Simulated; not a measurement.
# RbLaS2: stress in a strained cell, part 2 of 2

RbLaS2 is deformed so: equal xx and yy strain of -1 %. What stress and forces result, by LAPW, PAW and all-electron datasets made for the crystal?

DFT LDA; a database cell (COD). «Crystal datasets» are all-electron PAW datasets made for this crystal. Earlier steps stand in the parts before.

## (5) Datasets made for this crystal

Contents of input.yaml:

```yaml
crystal:
  lattice:
    - [2.1265210429, 1.2277474965, 7.64333]
    - [-2.1265210429, 1.2277474965, 7.64333]
    - [0.0, -2.4554949931, 7.64333]
  atoms:
    - { symbol: Rb, position: [0.0, 0.0, 0.0] }
    - { symbol: La, position: [0.5, 0.5, 0.5] }
    - { symbol: S, position: [0.2337, 0.2337, 0.2337] }
    - { symbol: S, position: [0.7663, 0.7663, 0.7663] }
kpoints:
  mp_grid: { grid: [7, 7, 7] }
scf:
  occupations: { method: fermi_dirac, width: 0.01 }
hamiltonian:
  xc: lda
  pseudopotentials: { kind: all_electron, datasets: crystal }
output:
  forces: true
  stress: true
  eigenvalues: true
  efg: { contact_densities: true }
```

Command:

```
$ dft run input.yaml --threads 1 --pin off --max-ram 4096MiB --backend cpu --events-out ev --progress --plain --runs-dir out
```

The program printed:

```text
basis.fft_grid_basis auto: the FFT boxes are laid along the combinations [[1, 0, -1], [0, 1, -1], [0, 0, 1]] of the cell's own vectors, 4.253, 4.253 and 8.028 Å long. The dense box has 24×24×45 points. Along the cell's own vectors, as sized, it would have 45×45×45, 3.52 times as many. Of the 12 symmetry operations that the crystal satisfies within crystal.symmetry.tolerance (time reversal apart; of a slab, those that keep its plane) the dense box along the cell's own vectors carries 12, and the one as laid loses 8 of those. basis.fft_grid_basis: typed keeps the cell's own vectors: state it where this run's energies or levels are differenced outside the engine with another run's, or held beside a run that keeps those vectors.
hamiltonian.pseudopotentials.datasets: crystal makes datasets for this crystal and solves the spheres of its atoms anew in each pass: cutoff 240.0 eV, the density's 960.0 eV; for an error of 0.50 meV an atom under PBE, 2.0 meV for the cell; an energy difference from a run of another recipe may be off by several times the error for the cell, under r2SCAN by more, where some 0.1 meV an atom stays at smaller errors; S in spheres of 1.376 Å, 6 of its electrons in bands; Rb in spheres of 1.376 Å, 9 of its electrons in bands; La in spheres of 1.376 Å, 11 of its electrons in bands
Rb, La: output.efg is read without spin–orbit coupling, which moves field gradients at and beside such atoms by some per cent and up to a factor of two; PAW files take it under magnetization.noncollinear and magnetization.spin_orbit
Engine: dft
Pseudopotentials: kind: all_electron
Pseudopotential: Rb, paw, valence charge 9, recommended cutoff 240 eV (normal), Koelling and Harmon's equation, gaussian nucleus
Pseudopotential: La, paw, valence charge 11, recommended cutoff 240 eV (normal), Koelling and Harmon's equation, gaussian nucleus
Pseudopotential: S, paw, valence charge 6, recommended cutoff 240 eV (normal), Koelling and Harmon's equation, gaussian nucleus
Functional definition: SPW92
  exchange = slater_x
  correlation = pw_c
Crystal: 4 atoms, lattice volume = 119.733 Å³
Basis set: ecut = 240 eV, 1027 PW (Γ), FFT grids on a1−a3, a2−a3, a3
Bands: 20, of which v1, the nominal top of the filled ones, is band 16 counted from 1 (15 counted from 0)
Symmetry: 12 space group operations
Space group: R-3m (ITA 166), of the structure as read, at distance tolerance 4.9e-5 Å
k-points: 44 of 343
Non-local potential: Rb, projectors of the file, l = 0: 2, l = 1: 2, l = 2: 2
Non-local potential: La, projectors of the file, l = 0: 2, l = 1: 2, l = 2: 1, l = 3: 2
Non-local potential: S, projectors of the file, l = 0: 1, l = 1: 1, l = 2: 2
PAW form: soft (Blöchl's): semilocal exchange-correlation on the pseudo side does not see the compensation charge
PAW one-centre angular grid: Rb, 110 points (default); XC on its mesh's 1897 points in the sphere
PAW one-centre angular grid: La, 590 points (default); XC on its mesh's 1849 points in the sphere
PAW one-centre angular grid: S, 110 points (default); XC on its mesh's 1989 points in the sphere
Initial density: superposition of atomic densities (neutral atoms: chi_scale 0, normalization atom)
Initial wavefunctions: pseudopotential atomic-orbital guess
Functional: x = slater, c = lda
iter 1 solved again at ethr=1.27e-2 eV; its pass at ethr=1.00e-1 eV (dr2=4.07e0 eV) is discarded
SCF iter   1: F=—  HF=-333629.860863 eV  |F-HF|=—  |Δ(HF+E_count)|=         —  Δρ=3.37e-2  dr2=3.71e0  ethr=1.27e-2  ⟨swp⟩=4.7  Hψ=4911  notcnv=0
preconditioner: auto → Resta (q_TF=auto, 2.190 Å⁻¹)  ε∞=4.0  [insulator: Δε(μ)=3.363 eV  Ē_g=10.384 eV  σ=0.010 eV  W_gap=1.00  n_scr=28 (ndim 8)  ℏωp=18.0 eV  f_vac=0.000  D(μ)=0.00/eV (n_scr^D=0)  ε∞_Penn≈4.0]
SCF iter   2: F=—  HF=-333628.898338 eV  |F-HF|=—  |Δ(HF+E_count)|=   9.63e-1  Δρ=1.45e-2  dr2=7.33e-1  ethr=1.16e-2  ⟨swp⟩=3.3  Hψ=2056  notcnv=0  defer=4
iter 3 solved again at ethr=1.89e-4 eV; its pass at ethr=2.29e-3 eV (dr2=6.05e-2 eV) is discarded
SCF iter   3: F=—  HF=-333628.710091 eV  |F-HF|=—  |Δ(HF+E_count)|=   1.88e-1  Δρ=6.02e-3  dr2=6.17e-2  ethr=1.89e-4  ⟨swp⟩=4.9  Hψ=4938  notcnv=0  defer=82
SCF iter   4: F=—  HF=-333628.697613 eV  |F-HF|=—  |Δ(HF+E_count)|=   1.25e-2  Δρ=1.48e-3  dr2=5.58e-3  ethr=1.89e-4  ⟨swp⟩=4.7  Hψ=2242  notcnv=0  defer=135
SCF iter   5: F=—  HF=-333628.698651 eV  |F-HF|=—  |Δ(HF+E_count)|=   1.04e-3  Δρ=4.26e-4  dr2=3.68e-4  ethr=1.74e-5  ⟨swp⟩=6.0  Hψ=3072  notcnv=0  defer=118
SCF iter   6: F=—  HF=-333628.698719 eV  |F-HF|=—  |Δ(HF+E_count)|=   6.82e-5  Δρ=2.04e-4  dr2=7.35e-5  ethr=1.15e-6  ⟨swp⟩=5.9  Hψ=2981  notcnv=0  defer=80
SCF iter   7: F=—  HF=-333628.698726 eV  |F-HF|=—  |Δ(HF+E_count)|=   6.67e-6  Δρ=5.95e-5  dr2=8.25e-6  ethr=2.30e-7  ⟨swp⟩=4.9  Hψ=2559  notcnv=0  defer=48
SCF iter   8: F=—  HF=-333628.698728 eV  |F-HF|=—  |Δ(HF+E_count)|=   2.45e-6  Δρ=3.26e-5  dr2=2.86e-6  ethr=2.58e-8  ⟨swp⟩=3.7  Hψ=1758  notcnv=0  defer=36
SCF iter   9: F=—  HF=-333628.698728 eV  |F-HF|=—  |Δ(HF+E_count)|=   2.59e-7  Δρ=6.31e-6  dr2=1.11e-7  ethr=8.95e-9  ⟨swp⟩=4.5  Hψ=2130  notcnv=0  defer=25
SCF iter  10: F=—  HF=-333628.698728 eV  |F-HF|=—  |Δ(HF+E_count)|=   4.46e-8  Δρ=2.64e-6  dr2=1.68e-8  ethr=3.47e-10  ⟨swp⟩=4.9  Hψ=2645  notcnv=0  defer=17
SCF iter  11: F=—  HF=-333628.698756 eV  |F-HF|=—  |Δ(HF+E_count)|=   2.79e-5  Δρ=1.05e-5  dr2=2.34e-8  ethr=5.26e-11  ⟨swp⟩=5.3  Hψ=3200  notcnv=0  defer=7
SCF iter  12: F=-333628.698756 eV  HF=-333628.698756 eV  |F-HF|=4.77e-9  |Δ(HF+E_count)|=   2.30e-8  Δρ=1.92e-6  dr2=6.63e-9  ethr=5.26e-11  ⟨swp⟩=2.5  Hψ=1634  notcnv=0  defer=6
SCF 1 converged in 12 iterations: F = -333628.698759 eV  dr2 = 6.63e-9
  Residual-converged pass: ⟨swp⟩=4.1  Hψ=2639  notcnv=0  max |occ|·‖R‖ = 6.6e-6 eV (tolerance 6.7e-6 eV)  dr2=6.72e-9  dr2_onsite=1.47e-8  max |Δocc| = 0.0e0
SCF converged after 12 iterations
Free energy (F): -333628.698759 eV
Harris-Foulkes:  -333628.698759 eV  (|F-HF|=4.77e-9)
Internal energy: -333628.698759 eV  (E = F + TS)
E sigma→0 (E₀):  -333628.698759 eV
Past the cutoff: the bands carry plane waves up to 1.75 times it, of which those up to 1.5 times it add -0.000095 eV an atom, each by itself; the spheres take 0.000062 eV an atom off the energy for waves past 1.75 times it
By the cutoff:   a pressure is off by up to 0.004 GPa (1.2 times the spheres' own share and the shells' term, over an atom's volume, and 0.004 GPa: a bound that held against runs at twice the plane waves)
Past the cutoffs: a stress includes 0.0004 GPa for waves and charges beyond them, in addition to the slope of what the spheres take
In the spheres:  the bands' charges fall short by 5.9e-7 e at most (sound up to 1e-3)
Fermi energy:    8.089305 eV
--- Per-component energies (eV) ---
  The terms above E_closure are by the made datasets' own strengths, without shells solved beside the bands.
--- Forces (eV/Å), atoms counted from 1 ---
  atom   1  Rb     0.00000000     0.00000000    -0.00000000
  atom   2  La    -0.00000000     0.00000000     0.00000000
  atom   3  S      0.00000000     0.00000000    -0.16487003
  atom   4  S      0.00000000    -0.00000000     0.16487003
  max |Σ_I F_I| component: 2.78e-17 eV/Å
--- Stress (GPa, compression-positive) ---
       -1.646358       0.000000       0.000000
        0.000000      -1.646358       0.000000
        0.000000       0.000000      -2.468193
  P = ⅓ Tr σ = -1.9203 GPa (-19.203 kbar)
--- PAW observables at the nuclei: V_zz in 10²¹ V/m², potentials from the cell's mean, atoms counted from 1 ---
  atom   1  Rb V_zz =    -4.564769   η = 0.0000   by run symmetry: allowed
            electrostatic potential = -5302.984804 V   contact ρ = 360389.865172 e/Å³
  atom   2  La V_zz =    +5.799887   η = 0.0000   by run symmetry: allowed
            electrostatic potential = -9866.716956 V   contact ρ = 2237949.222293 e/Å³
  atom   3  S  V_zz =    +0.677943   η = 0.0000   by run symmetry: allowed
            electrostatic potential = -1631.163396 V   contact ρ = 19620.494234 e/Å³
  atom   4  S  V_zz =    +0.677943   η = 0.0000   by run symmetry: allowed
            electrostatic potential = -1631.163396 V   contact ρ = 19620.494234 e/Å³
--- Band table (eV; the first three rows and the last of 44) ---
  k-point 0: bands = ["-24.0023", "-18.4838", "-8.0319", "-7.5358", "-7.5358", "-3.7078", "-3.3610", "-2.4801", "-2.4801", "-1.9941", "4.6234", "5.4789", "5.4789", "6.6392", "6.8703", "6.8703", "10.4158", "10.4551"]
  k-point 1: bands = ["-23.9955", "-18.4783", "-7.9857", "-7.6866", "-7.5578", "-3.5751", "-3.3657", "-2.5109", "-2.4990", "-2.1002", "4.8538", "5.4681", "5.5679", "6.3302", "6.6982", "6.7511", "10.1358", "10.5575"]
  k-point 2: bands = ["-23.9801", "-18.4658", "-8.0054", "-7.8559", "-7.6064", "-3.5501", "-3.2337", "-2.5408", "-2.5252", "-2.2802", "5.1330", "5.3990", "5.7154", "5.8490", "6.5833", "6.6779", "9.9032", "10.5269"]
  k-point 43: bands = ["-23.9955", "-18.4783", "-7.9808", "-7.6875", "-7.5578", "-3.8039", "-3.0563", "-2.4989", "-2.4597", "-2.2387", "5.1273", "5.2452", "5.5939", "6.3720", "6.4966", "6.7003", "9.9712", "10.5641"]
```

It took 22 s on 1 thread of Arm Neoverse V2, shared host; peak memory 0.74 GiB.

In short: pressure -1.92 GPa; gap on the k mesh 2.45 eV (an odd mesh misses the zone boundary); largest force 0.165 eV/Å; Vzz Rb1 -4.56 (η = 0.00), La2 5.80 (η = 0.00), S3 0.68 (η = 0.00) (10²¹ V/m²).

## (6) Stress and forces compared

Stress (GPa, compression positive):

```tsv
method	xx	yy	zz	yz	xz	xy
LAPW	-1.65	-1.65	-2.47	0.00	0.00	0.00
PAW	-1.66	-1.66	-2.48	0.00	0.00	0.00
crystal datasets	-1.65	-1.65	-2.47	0.00	0.00	0.00
```

Forces (eV/Å):

```tsv
atom	LAPW x	LAPW y	LAPW z	PAW x	PAW y	PAW z	crystal datasets x	crystal datasets y	crystal datasets z
Rb1	0.000	0.000	0.000	0.000	0.000	0.000	0.000	0.000	0.000
La2	0.000	0.000	0.000	0.000	0.000	0.000	0.000	0.000	0.000
S3	0.000	0.000	-0.165	0.000	0.000	-0.168	0.000	0.000	-0.165
S4	0.000	0.000	0.165	0.000	0.000	0.168	0.000	0.000	0.165
```

| method | pressure (GPa) | gap on the k mesh (eV) | largest force (eV/Å) | Vzz Rb1 (10²¹ V/m²) | Vzz La2 (10²¹ V/m²) | Vzz S3 (10²¹ V/m²) | SCF cycles, by the record's count |
| --- | --- | --- | --- | --- | --- | --- | --- |
| LAPW | -1.92 | 2.45 | 0.165 | – | – | – | 10 |
| PAW | -1.94 | 2.45 | 0.168 | -4.58 | 5.70 | 0.68 | 7 |
| crystal datasets | -1.92 | 2.45 | 0.165 | -4.56 | 5.80 | 0.68 | 12 |

## (7) Outcome

The summary covers parts 1 to 2.

| quantity | value |
| --- | --- |
| pressure | LAPW -1.92, PAW -1.94, crystal datasets -1.92 GPa |
| largest shear or deviatoric stress (LAPW) | 0.55 GPa |

In words: The largest part of the stress beyond the pressure is 0.55 GPa in size, in the zz component; the atoms are carried along and not relaxed. No run of the undeformed cell stands beside it, so pressure and stress hold what the given cell had before the change, as far as its symmetry allows. PAW: stress within 0.02 GPa of LAPW, forces within 4 meV/Å. Crystal datasets: stress within 0.01 GPa of LAPW, forces within 1 meV/Å. Spin-orbit coupling is left out, though the cell holds La; in elements this heavy it can shift bands and gaps by tenths of an eV.

These are semilocal Kohn-Sham gaps, which aren't the measured quantity. Such gaps usually fall short of the measured ones.
